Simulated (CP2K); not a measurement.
HfB under changes of volume

One of the cells (12.326 Å³/atom); the others are scaled copies at fixed shape and fractional positions:

```
Hf B
1.0
     3.26683    0.00000    0.00000
     1.63342    2.82916    0.00000
     1.63342    0.94305    2.66736
Hf B
1 1
Direct
  0.50000 0.50000 0.50000
  0.00000 0.00000 0.00000
```

* Program: CP2K 2026.2
* Functional: LDA
* Potentials or basis: GTH_POTENTIALS Hf GTH-PADE-q12, B GTH-PADE-q3; TZVP-MOLOPT-PBE-GTH basis
* Density cutoff: 6123 eV
* k mesh: 10 × 10 × 10
* Occupations: fermi-dirac, width 0.05 eV
* Spin: no spin polarisation

| volume (Å³/atom) | energy over the lowest point (meV/atom) | pressure (GPa) |
| --- | --- | --- |
| 11.587 | 0.00 | -43.3 |
| 11.833 | 71.19 | -47.9 |
| 12.080 | 147.28 | -51.3 |
| 12.326 | 229.00 | -53.8 |
| 12.573 | 312.89 | -55.8 |
| 12.819 | 397.54 | -57.5 |
| 13.066 | ? | ? |

Problem. What does the run at 13.066 Å³/atom give?

Solution. Energy over the lowest point 485.28 meV/atom; pressure -58.1 GPa.

Worked out: A Birch-Murnaghan fit of order 3 (a polynomial in V^(-2/3)) to the other rows has no minimum within the range. It gives 482.92 meV/atom at 13.066 Å³/atom, against the run's 485.28, and -dE/dV = -55.2 GPa, against -58.1.

Energies are extrapolated to zero smearing.

Caveats: the basis of atomic orbitals isn't converged, which shifts pressures, moduli and gaps; the run breaks the cell's symmetry a little (some runs).

Cost: 7 timed runs behind this (LDA single point; inputs of 2 atoms) took 67 s to 1.9 min of wall time each (median 1.7 min), on one thread of Intel Xeon Platinum 8488C (Sapphire Rapids). Launch command: `OMP_NUM_THREADS=1 cp2k.psmp -i hfb_eos.inp -o hfb_eos.out`. The hosts were shared, so the times are rough.
